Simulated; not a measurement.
A first try at an SCF with some post-processing of NbSN, space group P4/nmm, using the program's Python interface.

The script, `analyse.py`:
```python
from pathlib import Path
import warnings

import dft as az
import numpy as np
from pymatgen.analysis.ewald import EwaldSummation
from pymatgen.core import Structure
from scipy.ndimage import map_coordinates

warnings.simplefilter('ignore', az.DeckWarning)

xtal = (
    az.Lattice.of([3.592176, 0.0, 0.0], [0.0, 3.592176, 0.0], [0.0, 0.0, 6.122316])
    .atom('Nb', [0.5, 0.0, 0.186082])
    .atom('Nb', [0.0, 0.5, 0.813918])
    .atom('S', [0.5, 0.0, 0.61646])
    .atom('S', [0.0, 0.5, 0.38354])
    .atom('N', [0.5, 0.5, 0.0])
    .atom('N', [0.0, 0.0, 0.0])
)

base = (
    xtal.calculation()
    .basis(530)
    .scf(lower_state_search='off')
    .accuracy('medium')
    .kpoints(5, 5, 3, center='monkhorst-pack')
    .functional('PBE', dispersion='d4')
    .occupations(az.OccupationsMethod.FIXED)
    .bader_charges()
    .electric_field_gradient()
    .density()
    .potential()
    .electron_localization_function()
    .output_files(volumetric_format='npy')
    .cutoff_correction(756)
)
done = base.run()
report = done.report

print('%-22s %14.5f eV' % ('F = E - TS', report['free_energy_ev']))
print('%-22s %14.5f eV' % ('E', report['internal_energy_ev']))
print('%-22s %14.5f eV' % ('Harris-Foulkes', report['harris_foulkes_ev']))
print('%-22s %14.5f eV' % ('Fermi level', report['fermi_energy_ev']))

final = Structure(done.lattice.cell_ang, [s.symbol for s in done.lattice.sites], [s.position_frac for s in done.lattice.sites])
charges = [a.partial_charge_e for a in done.bader_charges().atoms]
shift = sum(charges) / len(charges)
ionic = final.copy()
ionic.add_oxidation_state_by_site([q - shift for q in charges])
print('Bader charges', [round(q, 3) for q in charges])
print(f'point-charge energy {EwaldSummation(ionic).total_energy / len(ionic):.3f} eV/atom')

for row in report['efg']:
    print({k: round(v, 4) if isinstance(v, float) else v for k, v in row.items() if not isinstance(v, (list, dict))})

folder = Path(done.write_results('fields'))
print('densities in e/A^3, potentials in eV, ELF without unit')
for name in sorted(p.name for p in folder.glob('*.npy')):
    field = np.load(folder / name)
    print(f'{name:16s} {str(field.shape):16s} min {field.min():10.4f}  mean {field.mean():10.4f}  max {field.max():10.4f}')

rho = done.density()
total = sum(channel.density_e_per_ang3 for channel in rho.channels[:2])
grid_cell = np.asarray(rho.fft_grid_basis) @ done.lattice.cell_ang
partner = min(final.get_neighbors(final[0], 5.0), key=lambda n: n.nn_distance)
line = np.linspace(final[0].coords, partner.coords, 9)
points = (line @ np.linalg.inv(grid_cell)) * rho.dims
values = map_coordinates(total, points.T, order=3, mode='grid-wrap')
print(f'from {final[0].specie} to {partner.specie}, {partner.nn_distance:.3f} A')
for t, value in zip(np.linspace(0, partner.nn_distance, 9), values):
    print(f'{t:7.3f} A  {value:9.4f} e/A^3')

estimate = report.get('cutoff_correction')
if estimate:
    print('towards {} eV the energy would change by {:.2f} meV/atom'.format(estimate['reference_ecutwfc_ev'], 1000 * estimate['energy_ev'] / len(done.lattice.sites)))
```

```console
$ python analyse.py
RunWarning: iter 1: σ=0 fill of 24 bands saw a band overlap (occupied 14.0964 eV > unoccupied 13.9805 eV) — on an unconverged iterate often a transient of an unconverged empty band; one that stands [...]
RunWarning: a fill by count may have filled part of one level: at k-index 0 the highest filled band, 14.166987 eV, and the lowest empty band, 14.166987 eV, stand 8.189e-13 eV apart, within the [...]
RunWarning: the bands overlap at the fill by count (24 filled at each k-point of a channel): the highest filled level, 14.166987 eV at k-index 0, stands 0.2069 eV over the lowest empty one, 13.960123 [...]
F = E - TS               -11683.39886 eV
E                        -11683.39886 eV
Harris-Foulkes           -11683.39886 eV
Fermi level                  14.16699 eV
Bader charges [2.191, 2.191, -0.845, -0.845, -1.346, -1.346]
point-charge energy -12.826 eV/atom
{'site': 1, 'element': 'Nb', 'v_zz_1e21_v_m2': -1.8817, 'eta': 0.0, 'by_run_symmetry': 'allowed', 'electrostatic_potential_v': -6138.224}
{'site': 2, 'element': 'Nb', 'v_zz_1e21_v_m2': -1.8817, 'eta': 0.0, 'by_run_symmetry': 'allowed', 'electrostatic_potential_v': -6138.224}
{'site': 3, 'element': 'S', 'v_zz_1e21_v_m2': 2.3342, 'eta': 0.0, 'by_run_symmetry': 'allowed', 'electrostatic_potential_v': -1640.1325}
{'site': 4, 'element': 'S', 'v_zz_1e21_v_m2': 2.3342, 'eta': 0.0, 'by_run_symmetry': 'allowed', 'electrostatic_potential_v': -1640.1325}
{'site': 5, 'element': 'N', 'v_zz_1e21_v_m2': 0.6755, 'eta': 0.0, 'by_run_symmetry': 'allowed', 'electrostatic_potential_v': -521.2771}
{'site': 6, 'element': 'N', 'v_zz_1e21_v_m2': 0.6755, 'eta': 0.0, 'by_run_symmetry': 'allowed', 'electrostatic_potential_v': -521.2771}
densities in e/A^3, potentials in eV, ELF without unit
elf.npy          (27, 27, 48)     min     0.0039  mean     0.3982  max     0.9153
rho.npy          (27, 27, 48)     min     0.0533  mean     0.6076  max     5.2365
v_es.npy         (27, 27, 48)     min   -85.7886  mean     5.1928  max    17.5460
v_tot.npy        (27, 27, 48)     min  -111.8469  mean    -6.8441  max    10.9187
from Nb to N, 2.127 A
  0.000 A     4.2011 e/A^3
  0.266 A     5.1191 e/A^3
  0.532 A     4.0955 e/A^3
  0.798 A     1.6544 e/A^3
  1.063 A     0.7537 e/A^3
  1.329 A     1.0077 e/A^3
  1.595 A     2.1801 e/A^3
  1.861 A     3.5886 e/A^3
  2.127 A     3.5522 e/A^3
towards 756.0 eV the energy would change by -0.24 meV/atom
```
(Warnings from the package without file and line, shortened.)

No error stopped it. What is wrong with the input all the same?

The fault: fixed occupations, though the bands overlap at this level of theory. Mended:

```diff
--- before
+++ after
@@ -28,3 +28,3 @@
     .functional('PBE', dispersion='d4')
-    .occupations(az.OccupationsMethod.FIXED)
+    .occupations('fermi_dirac', width=0.05)
     .bader_charges()
```

After the fix:

Output of `python analyse.py`:
```text
F = E - TS               -11683.40662 eV
E                        -11683.40260 eV
Harris-Foulkes           -11683.40662 eV
Fermi level                  13.99797 eV
Bader charges [2.187, 2.187, -0.842, -0.842, -1.345, -1.345]
point-charge energy -12.780 eV/atom
{'site': 1, 'element': 'Nb', 'v_zz_1e21_v_m2': -1.7164, 'eta': 0.0, 'by_run_symmetry': 'allowed', 'electrostatic_potential_v': -6138.244}
{'site': 2, 'element': 'Nb', 'v_zz_1e21_v_m2': -1.7164, 'eta': 0.0, 'by_run_symmetry': 'allowed', 'electrostatic_potential_v': -6138.244}
{'site': 3, 'element': 'S', 'v_zz_1e21_v_m2': 2.0674, 'eta': 0.0, 'by_run_symmetry': 'allowed', 'electrostatic_potential_v': -1640.1086}
{'site': 4, 'element': 'S', 'v_zz_1e21_v_m2': 2.0674, 'eta': 0.0, 'by_run_symmetry': 'allowed', 'electrostatic_potential_v': -1640.1086}
{'site': 5, 'element': 'N', 'v_zz_1e21_v_m2': 0.6314, 'eta': 0.0, 'by_run_symmetry': 'allowed', 'electrostatic_potential_v': -521.276}
{'site': 6, 'element': 'N', 'v_zz_1e21_v_m2': 0.6314, 'eta': 0.0, 'by_run_symmetry': 'allowed', 'electrostatic_potential_v': -521.276}
densities in e/A^3, potentials in eV, ELF without unit
elf.npy          (27, 27, 48)     min     0.0039  mean     0.3982  max     0.9157
rho.npy          (27, 27, 48)     min     0.0535  mean     0.6076  max     5.2359
v_es.npy         (27, 27, 48)     min   -85.7689  mean     5.1928  max    17.5339
v_tot.npy        (27, 27, 48)     min  -111.8269  mean    -6.8443  max    10.9032
from Nb to N, 2.127 A
  0.000 A     4.2013 e/A^3
  0.266 A     5.1187 e/A^3
  0.532 A     4.0941 e/A^3
  0.798 A     1.6529 e/A^3
  1.063 A     0.7528 e/A^3
  1.329 A     1.0069 e/A^3
  1.595 A     2.1792 e/A^3
  1.861 A     3.5878 e/A^3
  2.127 A     3.5520 e/A^3
towards 756.0 eV the energy would change by -0.24 meV/atom
```

These settings explore the input space; cutoff and mesh may be short of convergence. The run is spin-unpolarised. Dispersion corrections can be off by several per cent in the lattices of metals, and by several GPa in the pressure at a fixed cell. For a metal this k-point mesh is coarse: on a finer one energies can move by several to tens of meV an atom and pressures by half a GPa or more, differences at one mesh by less. An absolute Fermi energy rests on an arbitrary zero of the periodic potential and has no direct meaning. Grid values close to the nuclei reflect the PAW or pseudopotential construction, not the all-electron fields. This cell is a computed structure, which may not be the phase found in nature. The script silences the warnings on its input, which a real study should read. The whole script took 37 s on 1 thread of Arm Neoverse V2 (shared host), peak memory 0.5 GiB.

(Lines on the test bed's own set-up are left out of the output.)
